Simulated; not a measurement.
# Te₂Mo with one H guest: a line through a two-coordinate scan, part 2 of 3

One line of a two-coordinate grid on Te₂Mo with one H guest (10 atoms in the cell): place of H10 along a1 is varied, at place of H10 along a2 = 0.500.

DFT PBE+D3(BJ), scalar-relativistic, plane waves, PAW. The steps go on from the part before.

**4. Variant: dispersion d4, hubbard.sites [{species: Mo, l: d, u_eff: 4.0}], hubbard.double_counting fll, ecutwfc left out**

input.yaml reads:

```yaml
crystal:
  lattice:
    - [3.4959407812, 0.0, 0.0]
    - [-1.7479703906, 3.0275735266, 0.0]
    - [0.0, 0.0, 21.3113513408]
  atoms:
    - { symbol: Te, position: [0.0, 0.0, 0.9147264527] }
    - { symbol: Te, position: [0.3333333333, 0.6666666667, 0.5934158068] }
    - { symbol: Te, position: [0.3333333333, 0.6666666667, 0.2359734255] }
    - { symbol: Te, position: [0.3333333333, 0.6666666667, 0.7640265745] }
    - { symbol: Te, position: [0.3333333333, 0.6666666667, 0.4065841932] }
    - { symbol: Te, position: [0.0, 0.0, 0.0852735473] }
    - { symbol: Mo, position: [0.0, 0.0, 0.6786881624] }
    - { symbol: Mo, position: [0.0, 0.0, 0.3213118376] }
    - { symbol: Mo, position: [0.3333333333, 0.6666666667, 0.0] }
    - { symbol: H, position: [0.4489328076, 0.2244664038, 0.0023330459] }
kpoints:
  mp_grid: { grid: [9, 9, 1] }
hamiltonian:
  xc: pbe
  pseudopotentials: { kind: paw, paw: { folder: soft_1 } }
  dispersion: d4
  hubbard: { sites: [{ species: Mo, l: d, u_eff: 4.0 }], double_counting: fll }
scf:
  occupations: { method: gaussian, width: 0.05 }
output:
  forces: true
  eigenvalues: true
  stress: true
```

On the command line:

```bash
$ dft run input.yaml --threads 4 --pin off --max-ram 8192MiB --backend cpu --events-out ev --progress --plain --runs-dir out
```

Standard output:

```text
Warning: RAYON_NUM_THREADS=4 ignored (pool sized by the plan → 4); use --threads N
Te: projections on atomic orbitals take those of the free atom [Kr] 4d10 5s2 5p4, of charge +0.00 (hamiltonian.pseudopotentials.projection_atoms); the dataset's partial waves leave at most 7.8e-6 of an orbital's norm unspanned inside its sphere
Mo: projections on atomic orbitals take those of the free atom [Ar 3d10] 4s2 4p6 4d5 5s1, of charge +0.00 (hamiltonian.pseudopotentials.projection_atoms); the dataset's partial waves leave at most 6.0e-6 of an orbital's norm unspanned inside its sphere
H: projections on atomic orbitals take those of the free atom 1s1, of charge +0.00 (hamiltonian.pseudopotentials.projection_atoms); the dataset's partial waves leave at most 1.0e-11 of an orbital's norm unspanned inside its sphere
Engine: dft, aarch64-unknown-linux-gnu
Pseudopotentials: kind: paw
Pseudopotential: Te, paw, valence charge 16, recommended cutoff 420 eV (normal), <dir>
Pseudopotential: Mo, paw, valence charge 14, recommended cutoff 420 eV (normal), <dir>
Pseudopotential: H, paw, valence charge 1, recommended cutoff 420 eV (normal), <dir>
Functional definition: PBE
  parameter kappa = 0.804
  parameter beta = 0.06672455060314922
  exchange = pbe_x(kappa = kappa, mu = beta*pi^2/3)
  correlation = pbe_c(beta = beta)
Crystal: 10 atoms, lattice volume = 225.564 Å³
Basis set: ecut = 420 eV, 4385 PW (Γ), exchange–correlation on 48×48×288 points (8 copies of the dense FFT grid, shifted against one another)
Bands: 84, of which v1, the nominal top of the filled ones, is band 70 counted from 1 (69 counted from 0)
Symmetry: 2 space group operations
Space group: Cm (ITA 8), of the structure as read, at distance tolerance 6.1e-5 Å
k-points: 25 of 81 (time reversal used)
Non-local potential: Te, projectors of the file, l = 0: 2, l = 1: 2, l = 2: 2, l = 3: 1
Non-local potential: Mo, projectors of the file, l = 0: 3, l = 1: 2, l = 2: 2, l = 3: 1
Non-local potential: H, projectors of the file, l = 0: 2, l = 1: 1
PAW form: soft (Blöchl's): semilocal exchange-correlation on the pseudo side does not see the compensation charge
PAW one-centre angular grid: Te, 590 points (default); XC on 64 Gauss nodes
PAW one-centre angular grid: Mo, 590 points (default); XC on 64 Gauss nodes
PAW one-centre angular grid: H, 110 points (default); XC on 64 Gauss nodes
Initial density: superposition of atomic densities (chi_scale 0.1, normalization cell, long waves of neutral atoms under a Hubbard term (reshape's long-wave potential 0.09 eV rms, cloud 2.92 Å wide))
Initial wavefunctions: pseudopotential atomic-orbital guess
Functional: x = pbe(κ = 0.804, μ = 0.2195149727645171), c = pbe(β = 0.06672455060314922)
SCF iter   1: F=—  HF=-56757.951921 eV  |F-HF|=—  |Δ(HF+E_count)|=         —  Δρ=5.55e-2  dr2=9.19e0  ethr=3.10e-3  ⟨swp⟩=7.1  Hψ=8178  notcnv=0  defer=3
preconditioner: auto → LDOS  [insulator: Δε(μ)=0.065 eV  Ē_g=7.857 eV  σ=0.050 eV  W_gap=0.63  n_scr=70 (ndim 8)  ℏωp=18.3 eV  f_vac=0.034  D(μ)=3.18/eV (n_scr^D=10)  ε∞_Penn≈6.4  β→1.0]
SCF iter   2: F=—  HF=-56762.334469 eV  |F-HF|=—  |Δ(HF+E_count)|=    4.38e0  Δρ=1.12e-1  dr2=7.67e1  ethr=3.10e-3  ⟨swp⟩=3.7  Hψ=4985  notcnv=0  defer=186  recentre
SCF iter   3: F=—  HF=-56756.265845 eV  |F-HF|=—  |Δ(HF+E_count)|=    6.07e0  Δρ=2.61e-2  dr2=2.00e0  ethr=3.10e-3  ⟨swp⟩=3.2  Hψ=4604  notcnv=0  defer=154
SCF iter   4: F=—  HF=-56756.019134 eV  |F-HF|=—  |Δ(HF+E_count)|=   2.47e-1  Δρ=1.20e-2  dr2=1.61e0  ethr=1.44e-3  ⟨swp⟩=2.7  Hψ=3130  notcnv=0  defer=179
SCF iter   5: F=—  HF=-56755.952771 eV  |F-HF|=—  |Δ(HF+E_count)|=   6.64e-2  Δρ=7.47e-3  dr2=1.05e0  ethr=1.16e-3  ⟨swp⟩=3.0  Hψ=2700  notcnv=0  defer=182
SCF iter   6: F=—  HF=-56755.903728 eV  |F-HF|=—  |Δ(HF+E_count)|=   4.90e-2  Δρ=5.43e-3  dr2=1.45e-1  ethr=7.55e-4  ⟨swp⟩=1.9  Hψ=2507  notcnv=0  defer=182
SCF iter   7: F=—  HF=-56755.911083 eV  |F-HF|=—  |Δ(HF+E_count)|=   7.35e-3  Δρ=4.35e-3  dr2=8.18e-2  ethr=1.04e-4  ⟨swp⟩=2.0  Hψ=2559  notcnv=0  defer=187
SCF iter   8: F=—  HF=-56755.907680 eV  |F-HF|=—  |Δ(HF+E_count)|=   3.40e-3  Δρ=3.25e-3  dr2=1.38e-2  ethr=5.88e-5  ⟨swp⟩=1.8  Hψ=2395  notcnv=0  defer=181
SCF iter   9: F=—  HF=-56755.907711 eV  |F-HF|=—  |Δ(HF+E_count)|=   3.10e-5  Δρ=2.47e-3  dr2=1.25e-2  ethr=9.96e-6  ⟨swp⟩=2.1  Hψ=2556  notcnv=0  defer=172
SCF iter  10: F=—  HF=-56755.906795 eV  |F-HF|=—  |Δ(HF+E_count)|=   9.17e-4  Δρ=1.83e-3  dr2=5.03e-3  ethr=9.00e-6  ⟨swp⟩=2.0  Hψ=2464  notcnv=0  defer=172
SCF iter  11: F=—  HF=-56755.907236 eV  |F-HF|=—  |Δ(HF+E_count)|=   4.41e-4  Δρ=1.13e-3  dr2=1.39e-3  ethr=3.62e-6  ⟨swp⟩=2.0  Hψ=2434  notcnv=0  defer=172
SCF iter  12: F=—  HF=-56755.907681 eV  |F-HF|=—  |Δ(HF+E_count)|=   4.45e-4  Δρ=6.67e-4  dr2=1.28e-3  ethr=9.98e-7  ⟨swp⟩=2.0  Hψ=2677  notcnv=0  defer=172
SCF iter  13: F=—  HF=-56755.907797 eV  |F-HF|=—  |Δ(HF+E_count)|=   1.16e-4  Δρ=4.58e-4  dr2=5.61e-4  ethr=9.23e-7  ⟨swp⟩=2.0  Hψ=2399  notcnv=0  defer=172
SCF iter  14: F=—  HF=-56755.907898 eV  |F-HF|=—  |Δ(HF+E_count)|=   1.02e-4  Δρ=3.67e-4  dr2=7.10e-4  ethr=4.04e-7  ⟨swp⟩=2.0  Hψ=2424  notcnv=0  defer=172
SCF iter  15: F=—  HF=-56755.907898 eV  |F-HF|=—  |Δ(HF+E_count)|=   1.57e-7  Δρ=2.54e-4  dr2=6.86e-5  ethr=4.04e-7  ⟨swp⟩=2.0  Hψ=2324  notcnv=0  defer=172
SCF iter  16: F=—  HF=-56755.908078 eV  |F-HF|=—  |Δ(HF+E_count)|=   1.80e-4  Δρ=2.14e-4  dr2=7.76e-5  ethr=4.94e-8  ⟨swp⟩=2.0  Hψ=2401  notcnv=0  defer=173
SCF iter  17: F=—  HF=-56755.908090 eV  |F-HF|=—  |Δ(HF+E_count)|=   1.20e-5  Δρ=1.87e-4  dr2=5.65e-5  ethr=4.94e-8  ⟨swp⟩=2.0  Hψ=2878  notcnv=0  defer=173
SCF iter  18: F=—  HF=-56755.908093 eV  |F-HF|=—  |Δ(HF+E_count)|=   2.71e-6  Δρ=1.52e-4  dr2=6.88e-5  ethr=4.07e-8  ⟨swp⟩=2.1  Hψ=3204  notcnv=0  defer=173
SCF iter  19: F=—  HF=-56755.908092 eV  |F-HF|=—  |Δ(HF+E_count)|=   7.73e-7  Δρ=1.34e-4  dr2=7.98e-5  ethr=4.07e-8  ⟨swp⟩=2.0  Hψ=2689  notcnv=0  defer=173
SCF iter  20: F=—  HF=-56755.908082 eV  |F-HF|=—  |Δ(HF+E_count)|=   1.04e-5  Δρ=1.13e-4  dr2=2.01e-5  ethr=4.07e-8  ⟨swp⟩=2.0  Hψ=2484  notcnv=0  defer=173
SCF iter  21: F=—  HF=-56755.908081 eV  |F-HF|=—  |Δ(HF+E_count)|=   4.08e-7  Δρ=6.84e-5  dr2=9.41e-6  ethr=1.45e-8  ⟨swp⟩=2.0  Hψ=2438  notcnv=0  defer=173
SCF iter  22: F=—  HF=-56755.908081 eV  |F-HF|=—  |Δ(HF+E_count)|=   3.46e-7  Δρ=3.71e-5  dr2=3.88e-6  ethr=6.77e-9  ⟨swp⟩=2.2  Hψ=2621  notcnv=0  defer=173
SCF iter  23: F=—  HF=-56755.908082 eV  |F-HF|=—  |Δ(HF+E_count)|=   1.67e-6  Δρ=3.09e-5  dr2=7.37e-6  ethr=2.79e-9  ⟨swp⟩=2.0  Hψ=2441  notcnv=0  defer=173
SCF iter  24: F=—  HF=-56755.908083 eV  |F-HF|=—  |Δ(HF+E_count)|=   1.69e-8  Δρ=2.25e-5  dr2=8.48e-7  ethr=2.79e-9  ⟨swp⟩=2.0  Hψ=2397  notcnv=0  defer=173
SCF iter  25: F=—  HF=-56755.908083 eV  |F-HF|=—  |Δ(HF+E_count)|=   2.56e-7  Δρ=2.15e-5  dr2=7.35e-7  ethr=6.10e-10  ⟨swp⟩=2.0  Hψ=2506  notcnv=0  defer=173
SCF iter  26: F=—  HF=-56755.908083 eV  |F-HF|=—  |Δ(HF+E_count)|=   4.83e-8  Δρ=1.89e-5  dr2=4.59e-7  ethr=5.28e-10  ⟨swp⟩=1.9  Hψ=2115  notcnv=0  defer=173
SCF iter  27: F=—  HF=-56755.908083 eV  |F-HF|=—  |Δ(HF+E_count)|=   1.32e-8  Δρ=1.28e-5  dr2=3.40e-7  ethr=3.30e-10  ⟨swp⟩=2.0  Hψ=3662  notcnv=0  defer=173
SCF iter  28: F=—  HF=-56755.908083 eV  |F-HF|=—  |Δ(HF+E_count)|=   4.61e-8  Δρ=7.99e-6  dr2=1.06e-7  ethr=2.45e-10  ⟨swp⟩=2.0  Hψ=3214  notcnv=0  defer=173
SCF iter  29: F=-56755.908083 eV  HF=-56755.908083 eV  |F-HF|=4.82e-8  |Δ(HF+E_count)|=  8.51e-10  Δρ=6.10e-6  dr2=7.70e-8  ethr=7.19e-11  ⟨swp⟩=12.2  Hψ=9568  notcnv=0
SCF 1 converged in 29 iterations: F = -56755.908083 eV  dr2 = 7.70e-8
SCF converged after 29 iterations
Free energy (F): -56755.908083 eV
Harris-Foulkes:  -56755.908083 eV  (|F-HF|=4.82e-8)
Internal energy: -56755.902133 eV  (E = F + TS)
E sigma→0 (E₀):  -56755.905108 eV
Entropy (-TS):   -0.005949 eV (-0.595 meV/atom)
Fermi energy:    12.957947 eV
--- Per-component energies (eV) ---
  E_band       = -1713.508593
  E_kinetic    = 2327.302806
  E_local      = -14390.505487  (includes V_loc(G=0)·N_el)
  E_nonlocal   = 849.419018
  E_hartree    = 6827.752510
  E_xc         = -1276.042447
  E_vxc        = -1287.563808  (∫ρ·V_xc dr)
  E_hubbard    = 14.582222  (on-site DFT+U / exact-exchange correction)
  E_vhub       = -4.244481  (the Hubbard potential's part of the band-sum identity)
  E_paw        = -37669.023917  (= ΣΔE_a)
  E_vpaw       = -2863.415320  (= ΣTr[D̂ρ^β])
  E_aug_tail   = -0.000261  (compensation charges beyond the density's cutoff)
  E_ewald      = -13434.158807
  E_disp       = -5.227770  (pairwise vdW)
  E_smearing   = -0.005949  (= −TS)
  E_closure    = -0.000000  (closes the sum)
  Σ components = -56755.908083   (vs F -56755.908083, Δ=0.00e0)
--- Forces (eV/Å), atoms counted from 1 ---
  atom   1  Te    -0.48508230    -0.28006240    -1.10301279
  atom   2  Te    -0.00009458    -0.00005461     0.07286647
  atom   3  Te     0.01331171     0.00768552     0.06159422
  atom   4  Te     0.01138356     0.00657230    -0.06344476
  atom   5  Te     0.00009170     0.00005295    -0.07129789
  atom   6  Te    -0.55792183    -0.32211632     1.18615495
  atom   7  Mo     0.00628383     0.00362797     0.01401508
  atom   8  Mo     0.00659200     0.00380590    -0.01721518
  atom   9  Mo     0.15383830     0.08881858    -0.00377586
  atom  10  H      0.85144730     0.49158333    -0.07588811
  max |Σ_I F_I| component: 1.50e-4 eV/Å
--- Stress (GPa, compression-positive) ---
        2.247566       0.349851      -0.054371
        0.349851       1.843593      -0.031391
       -0.054371      -0.031391       2.491642
  P = ⅓ Tr σ = 2.1943 GPa (21.943 kbar)
--- Band table (eV; the first three rows and the last of 25) ---
  k-point 0: bands = ["-48.1792", "-48.0126", "-48.0022", "-24.5869", "-24.5740", "-24.5516", "-24.5431", "-24.5389", "-24.5031", "-24.4958", "-24.4934", "-24.4662", "-24.4644", "-24.1807", "-24.1805", "-24.1689", "-24.1687", "-24.1343", "-24.1342", "-24.1243", "-24.1242", "-24.1169", "-24.1165", "-24.1051", "-24.1047", "-24.0995", "-24.0876", "-24.0616", "-24.0613", "-24.0517", "-24.0514", "-24.0399", "-24.0299", "-22.5297", "-22.2034", "-22.2004", "-22.1922", "-22.1898", "-22.0303", "-22.0244", "-22.0199", "-22.0140", "-1.1738", "-0.4050", "-0.3495", "0.1259", "0.5177", "0.7063", "4.5853", "7.0731", "7.2514", "8.9836", "9.5644", "9.9441", "10.0020", "10.7290", "10.7416", "10.7485", "10.7591", "11.0406", "11.1234", "11.4382", "11.6163", "11.6216", "11.6300", "11.6344", "11.8016", "12.2382", "12.3175", "14.9690", "15.1420", "15.1895", "15.3084", "15.5919", "15.6123", "15.6442", "15.6496", "15.8327", "15.8643", "15.9218", "15.9287", "16.3486", "18.2325", "18.8636"]
  k-point 1: bands = ["-48.1774", "-48.0114", "-48.0009", "-24.5865", "-24.5724", "-24.5523", "-24.5418", "-24.5384", "-24.5035", "-24.4957", "-24.4933", "-24.4674", "-24.4631", "-24.1807", "-24.1778", "-24.1689", "-24.1660", "-24.1345", "-24.1318", "-24.1245", "-24.1217", "-24.1186", "-24.1171", "-24.1068", "-24.1054", "-24.0982", "-24.0863", "-24.0634", "-24.0621", "-24.0536", "-24.0522", "-24.0386", "-24.0286", "-22.5518", "-22.2085", "-22.1924", "-22.1863", "-22.1819", "-22.0440", "-22.0337", "-22.0317", "-22.0213", "-0.9808", "-0.2360", "-0.1730", "0.2589", "0.6437", "0.8231", "4.8137", "7.2580", "7.4250", "8.8273", "9.4486", "9.7325", "10.0314", "10.3658", "10.3856", "10.7375", "10.8827", "10.8947", "11.0323", "11.1221", "11.3306", "11.3896", "11.4050", "11.4834", "12.0686", "12.1022", "12.3223", "14.4341", "14.6300", "14.8355", "14.8936", "15.0197", "15.0518", "15.1677", "15.2510", "15.4922", "15.5993", "15.7339", "15.8144", "16.8152", "18.6169", "19.5600"]
  k-point 2: bands = ["-48.1732", "-48.0082", "-47.9978", "-24.5864", "-24.5685", "-24.5543", "-24.5409", "-24.5347", "-24.5044", "-24.4969", "-24.4911", "-24.4696", "-24.4600", "-24.1818", "-24.1707", "-24.1699", "-24.1589", "-24.1357", "-24.1263", "-24.1258", "-24.1229", "-24.1171", "-24.1159", "-24.1111", "-24.1058", "-24.0951", "-24.0832", "-24.0679", "-24.0635", "-24.0581", "-24.0536", "-24.0352", "-24.0252", "-22.6084", "-22.2244", "-22.1724", "-22.1675", "-22.1618", "-22.0879", "-22.0775", "-22.0406", "-22.0302", "-0.4370", "0.2372", "0.3258", "0.6418", "1.0001", "1.1531", "5.4460", "7.6473", "7.8203", "8.1822", "9.0515", "9.3528", "9.4361", "9.5142", "9.7893", "10.2298", "10.5833", "10.7845", "10.8845", "10.8999", "10.9175", "11.0720", "11.2841", "11.3007", "11.4560", "11.6760", "11.8175", "13.3966", "13.9316", "14.1027", "14.1776", "14.5138", "14.6743", "14.7707", "14.7927", "15.0744", "15.6054", "15.9357", "16.0913", "17.3642", "18.7102", "18.8533"]
  k-point 24: bands = ["-48.1672", "-48.0023", "-47.9919", "-24.5765", "-24.5705", "-24.5498", "-24.5402", "-24.5326", "-24.5087", "-24.4940", "-24.4915", "-24.4658", "-24.4602", "-24.1848", "-24.1730", "-24.1583", "-24.1465", "-24.1396", "-24.1289", "-24.1282", "-24.1225", "-24.1169", "-24.1110", "-24.1094", "-24.0994", "-24.0893", "-24.0775", "-24.0743", "-24.0668", "-24.0643", "-24.0569", "-24.0286", "-24.0186", "-22.5784", "-22.3497", "-22.1733", "-22.1629", "-22.1309", "-22.1283", "-22.1204", "-22.0637", "-22.0534", "1.1083", "1.6023", "1.7998", "1.8632", "2.0151", "2.1027", "4.6637", "6.9542", "6.9717", "7.2127", "7.3772", "7.6791", "7.7291", "8.8821", "9.0149", "9.4820", "9.6666", "9.8540", "10.0253", "10.3742", "10.4231", "10.7668", "10.8289", "11.0540", "11.0798", "12.1022", "12.1880", "13.0735", "13.6352", "13.8391", "13.8885", "14.2434", "14.2899", "14.7461", "15.1683", "15.3269", "15.5001", "15.6351", "16.0873", "16.4871", "16.6330", "17.1828"]
Occupation matrices written to <dir>
```

Run time: 32 s. Hardware: 4 threads of Arm Neoverse V1, shared host; peak memory 0.96 GiB.

| run | ending | energy change | pressure (GPa) | gap (eV) | force (eV/Å) | cycles | time |
| --- | --- | --- | --- | --- | --- | --- | --- |
| step 3 | converged | 0 | 2.5 | 0.00 | 1.50 | 13 | 22 s |
| variant | converged | +1.45 eV/atom (U changed: no physical gain or loss) (offset of the dispersion model) | 2.2 | 0.00 | 1.35 | 29 | 32 s |

Changing the dispersion term and Hubbard U moves the energy by +1.45 eV/atom, and the largest force goes from 1.50 to 1.35 eV/Å. The U term adds an energy of its own, so the shift says nothing about which run is better.

(Part 2 of 3 ends here.)
